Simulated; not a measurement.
# AgRu: a trial structure relaxed, part 3 of 3

Where does this trial cell of AgRu go when cell and atoms are let free?

DFT PBE, scalar-relativistic, plane waves, PAW. Earlier steps stand in the parts before.

## Step 6: Changed: xc_grid 3, dispersion d3bj, chi_scale 0.3

input.yaml reads:

```yaml
crystal:
  lattice:
    - [0.0, 2.6417755113, 2.6417755113]
    - [2.6417755113, 0.0, 2.6417755113]
    - [2.6417755113, 2.6417755113, 0.0]
  atoms:
    - { symbol: Ag, position: [0.0, 0.0, 0.0], spin: 0.15 }
    - { symbol: Ru, position: [0.5, 0.5, 0.5], spin: 2.03 }
basis:
  ecutwfc: 420
  xc_grid: 3
kpoints:
  mp_grid: { grid: [18, 18, 18] }
hamiltonian:
  xc: pbe
  dispersion: d3bj
scf:
  occupations: { method: gaussian, width: 0.1 }
  initial_density: { chi_scale: 0.3 }
output:
  forces: true
  eigenvalues: true
  stress: true
magnetization:
  spin_polarized: true
relax:
  adjacent_minimum: "off"
  f_tol: 0.01
  max_steps: 80
  cell: { stress_tol: 0.05 }
```

Command:

```sh
> dft run input.yaml --threads 1 --pin off --max-ram 2048MiB --backend cpu --events-out ev --progress --plain --runs-dir out
```

The log of the run:

```text
Warning: RAYON_NUM_THREADS=1 ignored (pool sized by the plan → 1); use --threads N
Engine: dft, aarch64-unknown-linux-gnu
Pseudopotentials: kind: paw
Pseudopotential: Ag, paw, valence charge 19, recommended cutoff 420 eV (normal), Ag.paw
Pseudopotential: Ru, paw, valence charge 16, recommended cutoff 420 eV (normal), Ru.paw
Functional definition: PBE
  parameter kappa = 0.804
  parameter beta = 0.06672455060314922
  exchange = pbe_x(kappa = kappa, mu = beta*pi^2/3)
  correlation = pbe_c(beta = beta)
Crystal: 2 atoms, lattice volume = 36.874 Å³
Basis set: ecut = 420 eV, 725 PW (Γ), exchange–correlation on 75×75×75 points (27 copies of the dense FFT grid, shifted against one another)
Bands: 23, of which v1, the nominal top of the filled ones, is band 18 counted from 1 (17 counted from 0)
Symmetry: 48 space group operations
Space group: Fm-3m (ITA 225), of the structure as read, at distance tolerance 3.3e-5 Å
Magnetic group: BNS 225.116 (UNI 1618), of the structure as read, at distance tolerance 3.3e-5 Å
k-points: 195 of 5832
Non-local potential: Ag, projectors of the file, l = 0: 3, l = 1: 2, l = 2: 2, l = 3: 1
Non-local potential: Ru, projectors of the file, l = 0: 3, l = 1: 2, l = 2: 2, l = 3: 1
PAW form: soft (Blöchl's): semilocal exchange-correlation on the pseudo side does not see the compensation charge
PAW one-centre angular grid: Ag, 590 points (default); XC on 64 Gauss nodes
PAW one-centre angular grid: Ru, 590 points (default); XC on 64 Gauss nodes
Initial density: superposition of atomic densities (chi_scale 0.3, normalization cell)
Starting moments: Σ|m| = 2.18 μB on 2 of 2 sites
Initial wavefunctions: pseudopotential atomic-orbital guess
Functional: x = pbe(κ = 0.804, μ = 0.2195149727645171), c = pbe(β = 0.06672455060314922)
SCF iter   1: F=—  HF=-13467.925276 eV  |F-HF|=—  |Δ(HF+E_count)|=         —  Δρ=5.02e-2 (↑3.74e-2 ↓5.02e-2)  dr2=2.87e0  dr2_m=6.34e-2  M=1.948 μB ∫|m|=1.962 μB  β_m=0.30  ethr=3.10e-3  ⟨swp⟩=4.7  Hψ=33866  notcnv=0
Mixer restart at iter 1: flushing history
preconditioner: auto → Kerker (q_TF=auto, 2.705 Å⁻¹)  [metal: Δε(μ)=0.001 eV  Ē_g=8.674 eV  σ=0.100 eV  W_gap=0.01  n_scr=14 (ndim 8)  ℏωp=26.7 eV  f_vac=0.000  D(μ)=2.31/eV (n_scr^D=26)]
spin=Collinear: Kerker preconditioning applied to the charge; magnetization (m = ρ↑ − ρ↓) channel mixes plain (no charge-response kernel on spin).
SCF iter   2: F=—  HF=-13467.357148 eV  |F-HF|=—  |Δ(HF+E_count)|=   5.68e-1  Δρ=2.86e-2 (↑2.06e-2 ↓2.86e-2)  dr2=8.93e-1  dr2_m=3.22e-2  M=1.914 μB ∫|m|=1.947 μB  β_m=0.47  ethr=3.10e-3  ⟨swp⟩=2.5  Hψ=16035  notcnv=0  defer=246
SCF iter   3: F=—  HF=-13467.119782 eV  |F-HF|=—  |Δ(HF+E_count)|=   2.37e-1  Δρ=9.19e-3 (↑6.77e-3 ↓9.19e-3)  dr2=5.46e-2  dr2_m=6.76e-3  M=1.874 μB ∫|m|=1.957 μB  β_m=0.64  ethr=2.55e-3  ⟨swp⟩=2.1  Hψ=14005  notcnv=0  defer=250
SCF iter   4: F=—  HF=-13467.118437 eV  |F-HF|=—  |Δ(HF+E_count)|=         —  Δρ=3.43e-3 (↑3.15e-3 ↓3.43e-3)  dr2=4.79e-3  dr2_m=1.93e-3  M=1.898 μB ∫|m|=2.018 μB  β_m=0.64  ethr=1.56e-4  ⟨swp⟩=2.3  Hψ=16053  notcnv=0  defer=226
Mixer restart at iter 4: flushing history
SCF iter   5: F=—  HF=-13467.120262 eV  |F-HF|=—  |Δ(HF+E_count)|=   1.83e-3  Δρ=2.27e-3 (↑1.76e-3 ↓2.27e-3)  dr2=1.75e-3  dr2_m=7.69e-4  M=1.908 μB ∫|m|=2.037 μB  β_m=0.82  ethr=1.37e-5  ⟨swp⟩=1.1  Hψ=9354  notcnv=0  defer=232
SCF iter   6: F=—  HF=-13467.121475 eV  |F-HF|=—  |Δ(HF+E_count)|=   1.21e-3  Δρ=3.40e-4 (↑3.28e-4 ↓3.40e-4)  dr2=6.78e-5  dr2_m=1.10e-5  M=1.923 μB ∫|m|=2.062 μB  β_m=0.88  ethr=5.00e-6  ⟨swp⟩=3.0  Hψ=15930  notcnv=0  defer=236
SCF iter   7: F=—  HF=-13467.121496 eV  |F-HF|=—  |Δ(HF+E_count)|=   2.12e-5  Δρ=8.57e-5 (↑8.57e-5 ↓8.35e-5)  dr2=9.06e-6  dr2_m=8.80e-8  M=1.925 μB ∫|m|=2.065 μB  β_m=0.93  ethr=1.94e-7  ⟨swp⟩=2.8  Hψ=16774  notcnv=0  defer=236
SCF iter   8: F=—  HF=-13467.121504 eV  |F-HF|=—  |Δ(HF+E_count)|=   7.97e-6  Δρ=8.00e-5 (↑5.35e-5 ↓8.00e-5)  dr2=5.43e-6  dr2_m=2.63e-7  M=1.925 μB ∫|m|=2.065 μB  β_m=0.91  ethr=2.59e-8  ⟨swp⟩=2.0  Hψ=12642  notcnv=0  defer=236
SCF iter   9: F=—  HF=-13467.121505 eV  |F-HF|=—  |Δ(HF+E_count)|=   5.17e-7  Δρ=2.67e-5 (↑1.64e-5 ↓2.67e-5)  dr2=7.71e-7  dr2_m=2.83e-8  M=1.925 μB ∫|m|=2.064 μB  β_m=0.95  ethr=1.55e-8  ⟨swp⟩=2.2  Hψ=12245  notcnv=0  defer=236
SCF iter  10: F=—  HF=-13467.121505 eV  |F-HF|=—  |Δ(HF+E_count)|=   6.23e-8  Δρ=4.96e-6 (↑4.96e-6 ↓4.59e-6)  dr2=3.06e-8  dr2_m=9.47e-10  M=1.925 μB ∫|m|=2.064 μB  β_m=0.98  ethr=2.20e-9  ⟨swp⟩=2.0  Hψ=12418  notcnv=0  defer=236
SCF iter  11: F=-13467.121505 eV  HF=-13467.121505 eV  |F-HF|=7.09e-9  |Δ(HF+E_count)|=   1.51e-8  Δρ=2.75e-6 (↑1.58e-6 ↓2.75e-6)  dr2=9.04e-9  dr2_m=1.59e-10  M=1.925 μB ∫|m|=2.064 μB  ethr=8.74e-11  ⟨swp⟩=3.9  Hψ=29948  notcnv=0
SCF 1 converged in 11 iterations: F = -13467.121505 eV  dr2 = 9.04e-9
relax step   1: F+E_penalty+E_count = -13467.12150495 eV  Δ(F+E_penalty+E_count) = +0.000e0 eV  max|allowed force component| = 5.456e-29 eV/Å  Δτ_max = 0.0000 Å  P = -1.134 GPa  Ω = 36.874 Å³  (11 SCF iters, dr2 threshold 1.00e-7 eV, accepted)
Crystal: 2 atoms, lattice volume = 36.326 Å³
Initial density: handed on by an earlier stage of this run
Starting moments: Σ|m| = 2.18 μB on 2 of 2 sites; this step starts from the density that it was given
Initial wavefunctions: those handed on with the density
iter 1 solved again at ethr=3.07e-6 eV; its pass at ethr=3.10e-3 eV (dr2=1.08e-3 eV) is discarded
SCF iter   1: F=—  HF=-13467.123101 eV  |F-HF|=—  |Δ(HF+E_count)|=         —  Δρ=2.04e-3 (↑2.04e-3 ↓1.33e-3)  dr2=1.02e-3  dr2_m=7.39e-4  M=1.890 μB ∫|m|=2.024 μB  β_m=0.65  ethr=3.07e-6  ⟨swp⟩=2.0  Hψ=47362  notcnv=0
preconditioner: auto → none  [metal: Δε(μ)=0.001 eV  Ē_g=9.219 eV  σ=0.100 eV  W_gap=0.00  n_scr=0 (ndim 8)  ℏωp=26.9 eV  f_vac=0.000  D(μ)=2.46/eV (n_scr^D=26)]
SCF iter   2: F=—  HF=-13467.122812 eV  |F-HF|=—  |Δ(HF+E_count)|=   2.89e-4  Δρ=1.02e-3 (↑6.15e-4 ↓1.02e-3)  dr2=3.99e-4  dr2_m=1.06e-4  M=1.887 μB ∫|m|=2.022 μB  β_m=0.44  ethr=2.92e-6  ⟨swp⟩=2.0  Hψ=15022  notcnv=0
SCF iter   3: F=—  HF=-13467.122714 eV  |F-HF|=—  |Δ(HF+E_count)|=   9.86e-5  Δρ=5.95e-4 (↑5.55e-4 ↓5.95e-4)  dr2=1.87e-5  dr2_m=1.01e-4  M=1.885 μB ∫|m|=2.019 μB  β_m=0.62  ethr=1.14e-6  ⟨swp⟩=2.6  Hψ=14949  notcnv=0
SCF iter   4: F=—  HF=-13467.122815 eV  |F-HF|=—  |Δ(HF+E_count)|=   1.02e-4  Δρ=2.58e-4 (↑2.58e-4 ↓2.22e-4)  dr2=1.04e-5  dr2_m=1.53e-5  M=1.880 μB ∫|m|=2.014 μB  β_m=0.59  ethr=5.34e-8  ⟨swp⟩=2.0  Hψ=15254  notcnv=0
SCF iter   5: F=—  HF=-13467.122831 eV  |F-HF|=—  |Δ(HF+E_count)|=   1.55e-5  Δρ=9.89e-5 (↑2.73e-5 ↓9.89e-5)  dr2=4.98e-6  dr2_m=9.53e-7  M=1.878 μB ∫|m|=2.012 μB  β_m=0.62  ethr=2.98e-8  ⟨swp⟩=2.1  Hψ=14542  notcnv=0
SCF iter   6: F=—  HF=-13467.122844 eV  |F-HF|=—  |Δ(HF+E_count)|=   1.30e-5  Δρ=3.07e-5 (↑1.05e-5 ↓3.07e-5)  dr2=2.38e-7  dr2_m=1.23e-7  M=1.877 μB ∫|m|=2.010 μB  β_m=0.81  ethr=1.42e-8  ⟨swp⟩=2.0  Hψ=14094  notcnv=0
SCF iter   7: F=—  HF=-13467.122845 eV  |F-HF|=—  |Δ(HF+E_count)|=   1.54e-6  Δρ=5.41e-6 (↑4.21e-6 ↓5.41e-6)  dr2=1.22e-8  dr2_m=5.38e-9  M=1.876 μB ∫|m|=2.009 μB  β_m=0.91  ethr=6.80e-10  ⟨swp⟩=2.1  Hψ=15589  notcnv=0
SCF iter   8: F=-13467.122845 eV  HF=-13467.122845 eV  |F-HF|=2.51e-9  |Δ(HF+E_count)|=   1.85e-8  Δρ=1.42e-6 (↑7.83e-7 ↓1.42e-6)  dr2=2.82e-9  dr2_m=5.27e-11  M=1.876 μB ∫|m|=2.009 μB  ethr=3.48e-11  ⟨swp⟩=2.0  Hψ=28284  notcnv=0
the search or the solves at the SCF's close seem to have found levels that the self-consistency loop had missed (the run counts 1). By its estimate they hold under 1e-12 electrons; where the run keeps them, the occupations were computed again with them
SCF 2 converged in 8 iterations: F = -13467.122845 eV  dr2 = 2.82e-9
relax step   2: F+E_penalty+E_count = -13467.12284531 eV  Δ(F+E_penalty+E_count) = -1.340e-3 eV  max|allowed force component| = 4.562e-29 eV/Å  Δτ_max = 0.0000 Å  P = +0.499 GPa  Ω = 36.326 Å³  energy of the carried Pulay correction = +2.103e-4 eV  (8 SCF iters, dr2 threshold 2.00e-7 eV, accepted)
Crystal: 2 atoms, lattice volume = 36.492 Å³
iter 1 solved again at ethr=2.36e-7 eV; its pass at ethr=3.10e-3 eV (dr2=8.27e-5 eV) is discarded
SCF iter   1: F=—  HF=-13467.123054 eV  |F-HF|=—  |Δ(HF+E_count)|=         —  Δρ=6.19e-4 (↑6.19e-4 ↓4.04e-4)  dr2=9.62e-5  dr2_m=6.86e-5  M=1.886 μB ∫|m|=2.021 μB  β_m=0.65  ethr=2.36e-7  ⟨swp⟩=2.0  Hψ=43318  notcnv=0
preconditioner: auto → none  [metal: Δε(μ)=0.001 eV  Ē_g=9.199 eV  σ=0.100 eV  W_gap=0.00  n_scr=0 (ndim 8)  ℏωp=26.8 eV  f_vac=0.000  D(μ)=2.47/eV (n_scr^D=26)]
SCF iter   2: F=—  HF=-13467.123028 eV  |F-HF|=—  |Δ(HF+E_count)|=   2.52e-5  Δρ=3.15e-4 (↑1.91e-4 ↓3.15e-4)  dr2=3.82e-5  dr2_m=1.02e-5  M=1.887 μB ∫|m|=2.022 μB  β_m=0.44  ethr=2.36e-7  ⟨swp⟩=2.0  Hψ=15064  notcnv=0
SCF iter   3: F=—  HF=-13467.123019 eV  |F-HF|=—  |Δ(HF+E_count)|=   9.26e-6  Δρ=1.85e-4 (↑1.72e-4 ↓1.85e-4)  dr2=1.79e-6  dr2_m=9.81e-6  M=1.888 μB ∫|m|=2.023 μB  β_m=0.62  ethr=1.09e-7  ⟨swp⟩=2.6  Hψ=14851  notcnv=0
SCF iter   4: F=—  HF=-13467.123029 eV  |F-HF|=—  |Δ(HF+E_count)|=   1.01e-5  Δρ=7.88e-5 (↑7.88e-5 ↓6.72e-5)  dr2=1.06e-6  dr2_m=1.41e-6  M=1.890 μB ∫|m|=2.025 μB  β_m=0.59  ethr=5.12e-9  ⟨swp⟩=2.1  Hψ=15324  notcnv=0
SCF iter   5: F=—  HF=-13467.123031 eV  |F-HF|=—  |Δ(HF+E_count)|=   1.44e-6  Δρ=3.04e-5 (↑8.57e-6 ↓3.04e-5)  dr2=4.92e-7  dr2_m=8.84e-8  M=1.890 μB ∫|m|=2.025 μB  β_m=0.62  ethr=3.03e-9  ⟨swp⟩=2.1  Hψ=14601  notcnv=0
SCF iter   6: F=—  HF=-13467.123032 eV  |F-HF|=—  |Δ(HF+E_count)|=   1.21e-6  Δρ=9.81e-6 (↑3.24e-6 ↓9.81e-6)  dr2=2.54e-8  dr2_m=1.25e-8  M=1.891 μB ∫|m|=2.026 μB  β_m=0.81  ethr=1.41e-9  ⟨swp⟩=2.0  Hψ=13938  notcnv=0
SCF iter   7: F=-13467.123032 eV  HF=-13467.123032 eV  |F-HF|=1.23e-8  |Δ(HF+E_count)|=   1.56e-7  Δρ=3.47e-6 (↑2.16e-6 ↓3.47e-6)  dr2=1.46e-8  dr2_m=6.93e-10  M=1.891 μB ∫|m|=2.026 μB  ethr=7.27e-11  ⟨swp⟩=2.0  Hψ=29886  notcnv=0
SCF 3 converged in 7 iterations: F = -13467.123032 eV  dr2 = 1.46e-8
relax step   3: F+E_penalty+E_count = -13467.12303208 eV  Δ(F+E_penalty+E_count) = -1.868e-4 eV  max|allowed force component| = 2.110e-29 eV/Å  Δτ_max = 0.0000 Å  P = -0.011 GPa  Ω = 36.492 Å³  energy of the carried Pulay correction = +1.464e-4 eV  (7 SCF iters, dr2 threshold 2.00e-7 eV, accepted)
Initial wavefunctions: pseudopotential atomic-orbital guess (no wavefunctions were taken with the density)
iter 1 solved again at ethr=6.32e-9 eV; its pass at ethr=3.10e-3 eV (dr2=2.21e-6 eV) is discarded
SCF iter   1: F=—  HF=-13467.122881 eV  |F-HF|=—  |Δ(HF+E_count)|=         —  Δρ=1.80e-5 (↑1.77e-5 ↓1.80e-5)  dr2=1.85e-7  dr2_m=5.09e-9  M=1.891 μB ∫|m|=2.026 μB  β_m=0.65  ethr=6.32e-9  ⟨swp⟩=4.0  Hψ=63782  notcnv=0
preconditioner: auto → none  [metal: Δε(μ)=0.001 eV  Ē_g=9.191 eV  σ=0.100 eV  W_gap=0.01  n_scr=0 (ndim 8)  ℏωp=26.8 eV  f_vac=0.000  D(μ)=2.47/eV (n_scr^D=26)]
SCF iter   2: F=—  HF=-13467.122882 eV  |F-HF|=—  |Δ(HF+E_count)|=   2.48e-7  Δρ=1.33e-5 (↑1.33e-5 ↓1.32e-5)  dr2=2.16e-7  dr2_m=1.09e-9  M=1.891 μB ∫|m|=2.026 μB  β_m=0.30  ethr=5.29e-10  ⟨swp⟩=2.0  Hψ=15784  notcnv=0
SCF iter   3: F=—  HF=-13467.122882 eV  |F-HF|=—  |Δ(HF+E_count)|=   5.86e-8  Δρ=6.89e-6 (↑6.89e-6 ↓5.80e-6)  dr2=1.17e-8  dr2_m=8.08e-10  M=1.891 μB ∫|m|=2.026 μB  β_m=0.65  ethr=5.29e-10  ⟨swp⟩=2.4  Hψ=14421  notcnv=0
SCF iter   4: F=—  HF=-13467.122882 eV  |F-HF|=—  |Δ(HF+E_count)|=   1.11e-7  Δρ=1.94e-6 (↑1.60e-6 ↓1.94e-6)  dr2=4.99e-9  dr2_m=1.34e-10  M=1.891 μB ∫|m|=2.026 μB  β_m=0.55  ethr=3.33e-11  ⟨swp⟩=2.0  Hψ=12685  notcnv=0
SCF iter   5: F=—  HF=-13467.122882 eV  |F-HF|=—  |Δ(HF+E_count)|=   6.04e-9  Δρ=9.08e-7 (↑4.79e-7 ↓9.08e-7)  dr2=5.06e-10  dr2_m=8.04e-11  M=1.891 μB ∫|m|=2.026 μB  β_m=0.78  ethr=1.43e-11  ⟨swp⟩=2.0  Hψ=12637  notcnv=0
SCF iter   6: F=—  HF=-13467.122882 eV  |F-HF|=—  |Δ(HF+E_count)|=   4.13e-9  Δρ=2.88e-7 (↑1.81e-7 ↓2.88e-7)  dr2=1.16e-11  dr2_m=1.13e-11  M=1.891 μB ∫|m|=2.026 μB  β_m=0.89  ethr=1.45e-12  ⟨swp⟩=2.0  Hψ=15385  notcnv=0
SCF iter   7: F=—  HF=-13467.122882 eV  |F-HF|=—  |Δ(HF+E_count)|=  6.55e-11  Δρ=1.67e-7 (↑3.34e-8 ↓1.67e-7)  dr2=1.26e-11  dr2_m=2.72e-12  M=1.891 μB ∫|m|=2.026 μB  β_m=0.94  ethr=1.00e-12  ⟨swp⟩=1.0  Hψ=8970  notcnv=0
SCF iter   8: F=—  HF=-13467.122882 eV  |F-HF|=—  |Δ(HF+E_count)|=  2.18e-11  Δρ=7.27e-8 (↑3.75e-8 ↓7.27e-8)  dr2=3.26e-12  dr2_m=4.83e-13  M=1.891 μB ∫|m|=2.026 μB  β_m=0.97  ethr=1.00e-12  ⟨swp⟩=1.0  Hψ=8970  notcnv=0
SCF iter   9: F=-13467.122882 eV  HF=-13467.122882 eV  |F-HF|=1.82e-12  |Δ(HF+E_count)|=  3.64e-12  Δρ=2.21e-8 (↑8.66e-9 ↓2.21e-8)  dr2=4.37e-13  dr2_m=2.88e-14  M=1.891 μB ∫|m|=2.026 μB  ethr=1.00e-12  ⟨swp⟩=4.0  Hψ=34931  notcnv=0
SCF 4 converged in 9 iterations: F = -13467.122882 eV  dr2 = 4.37e-13
relax step   4: F+E_penalty+E_count = -13467.12288175 eV  Δ(F+E_penalty+E_count) = +1.503e-4 eV  max|allowed force component| = 2.445e-29 eV/Å  Δτ_max = 0.0000 Å  P = -0.007 GPa  Ω = 36.492 Å³  stress off target by 6.81e-3 GPa  SCF on the basis re-selected at this cell (its energy is not comparable with the rows above)  (9 SCF iters)
basis re-selected at this cell: Δ(F+E_penalty+E_count) = +1.503e-4 eV, ΔP = +0.004 GPa vs the last step (what re-selecting the basis moved, of the pressure what is left beyond the Pulay correction that the steps carried, after the strain that the cell walked since its last selection, with what the two solves' SCF thresholds leave and, on support functions, any second-order correction that the steps lacked; it is no measure of the basis error at this ecutwfc). This SCF's stress stands 6.81e-3 GPa from its target on what of the cell is left free (relax.cell.stress_tol is 5.00e-2 GPa) and its largest allowed force component is 2.45e-29 eV/Å (relax.f_tol is 1.00e-2 eV/Å): within both
SCF converged after 9 iterations
Magnetization: 1.8908 μB (18.4454 up, 16.5546 down)
Absolute magnetization: 2.0262 μB (∫|ρ↑−ρ↓|, with the PAW one-centre terms)
Spin contamination: 0.0449 ħ² per cell (⟨S²⟩ above its minimum at these occupations)
Per-site moments (μB) at R_I (Å): [(0.10140248317629406, 1.085954755844677), (1.6820740106118293, 1.085954755844677)]
Free energy (F): -13467.122882 eV
Harris-Foulkes:  -13467.122882 eV  (|F-HF|=1.82e-12)
Internal energy: -13467.110516 eV  (E = F + TS)
E sigma→0 (E₀):  -13467.116699 eV
Entropy (-TS):   -0.012365 eV (-6.183 meV/atom)
Fermi energy:    15.905104 eV
--- Per-component energies (eV) ---
  E_band       = -421.213229
  E_kinetic    = 1040.806064
  E_local      = -4061.106645  (includes V_loc(G=0)·N_el)
  E_nonlocal   = 426.097654
  E_hartree    = 1639.110775
  E_xc         = -373.553903
  E_vxc        = -471.533324  (∫ρ·V_xc dr)
  E_paw        = -7363.195120  (= ΣΔE_a)
  E_vpaw       = -633.698656  (= ΣTr[D̂ρ^β])
  E_aug_tail   = 0.000141  (compensation charges beyond the density's cutoff)
  E_ewald      = -4774.257218
  E_disp       = -1.012263  (pairwise vdW)
  E_smearing   = -0.012365  (= −TS)
  E_closure    = 0.000000  (closes the sum)
  Σ components = -13467.122882   (vs F -13467.122882, Δ=0.00e0)
--- Forces (eV/Å), atoms counted from 1 ---
  atom   1  Ag    -0.00000000    -0.00000000    -0.00000000
  atom   2  Ru     0.00000000     0.00000000     0.00000000
  max |Σ_I F_I| component: 4.37e-29 eV/Å
--- Stress (GPa, compression-positive) ---
       -0.006813       0.000000       0.000000
        0.000000      -0.006813      -0.000000
        0.000000      -0.000000      -0.006813
  P = ⅓ Tr σ = -0.0068 GPa (-0.068 kbar)
--- Band table (eV; the first three rows and the last of 390) ---
  k-point 0 ↑: bands = ["-76.1721", "-56.9328", "-39.6337", "-39.6337", "-39.6337", "-26.9730", "-26.9730", "-26.9730", "9.2282", "10.1008", "10.1008", "10.6230", "10.6230", "10.6230", "15.1102", "15.1102", "15.1102", "16.5221", "16.5221", "25.9282", "25.9527", "25.9527", "25.9527"]
  k-point 1 ↑: bands = ["-76.1720", "-56.9328", "-39.6338", "-39.6337", "-39.6337", "-26.9740", "-26.9733", "-26.9733", "9.2889", "10.1258", "10.1258", "10.6285", "10.6469", "10.6469", "15.0779", "15.0923", "15.0923", "16.4484", "16.4484", "25.5548", "26.0044", "26.0197", "26.0197"]
  k-point 2 ↑: bands = ["-76.1720", "-56.9327", "-39.6341", "-39.6337", "-39.6337", "-26.9766", "-26.9742", "-26.9742", "9.4688", "10.1999", "10.1999", "10.6463", "10.7174", "10.7174", "14.9853", "15.0375", "15.0375", "16.2403", "16.2403", "24.5638", "26.2057", "26.2057", "26.2189"]
  k-point 194 ↓: bands = ["-76.0618", "-55.6578", "-39.5307", "-39.5300", "-39.5266", "-25.6387", "-25.6366", "-25.6362", "10.7071", "10.9071", "11.1781", "11.2279", "12.0515", "13.1432", "15.0360", "15.3798", "15.5463", "16.4146", "18.4622", "19.0992", "20.4519", "21.0495", "30.1785"]
--- Relaxed structure (3 steps of the walk, 3 accepted, 1 SCFs on fresh bases) ---
  F+E_penalty+E_count = -13467.12288175 eV   max|allowed force component| = 2.445e-29 eV/Å   (the final SCF, on the basis selected at the relaxed cell)
  cell:  # Å, volume = 36.4916 Å³
    - [-8.29590259105813e-34, 2.6326175899264896, 2.6326175899264896]
    - [2.6326175899264896, 5.445678860157162e-34, 2.6326175899264896]
    - [2.6326175899264896, 2.6326175899264896, -1.1305356697987075e-34]
  atoms:
    - { symbol: Ag, position: [-5.695536060720643e-37, -9.492560107244479e-38, 1.4238840152592434e-36] }
    - { symbol: Ru, position: [0.5, 0.5, 0.5] }
```

It took 76 s on 1 thread of Arm Neoverse V2, shared host; peak memory 0.56 GiB.

```
    run     ending                                     energy change  pressure (GPa)  gap (eV)  abs. moment (μB)  force (eV/Å)  cycles  time
 step 5  converged                                                 0             0.0      0.00              2.17          0.00       -  92 s
variant  converged  -496.0 meV/atom (offset of the dispersion model)             0.0      0.00              2.03          0.00       -  76 s
```

Changing the numerical grids, dispersion term and start moves the energy by -496.0 meV/atom, and the absolute moment goes from 2.17 to 2.03 μB and the final volume goes from 38.02 to 36.49 Å³.

## Step 7: Results

This closing draws on all 3 parts. Changes of volume or cell count from the first structure of part 1.

| quantity | value |
| --- | --- |
| symmetry at the end (tolerance 0.05 Å) | space group Fm-3m (No. 225) |
| conventional cell | a = 5.338 Å, b = 5.338 Å, c = 5.338 Å, α = 90.00°, β = 90.00°, γ = 90.00° |
| volume | 19.01 Å³/atom |
| energy over the elements | +1.56 eV/atom |
| gap on the mesh | none (metal) |
| total moment | 2.02 μB/cell |

What this shows: The space group Fm-3m (No. 225) is kept, and the volume per atom grows by 7.7 % from the first guess. With a positive formation energy it can't be a ground state. No finished test with a distortion of lower symmetry is shown, so the end may be a saddle point. Other magnetic orders were not searched.
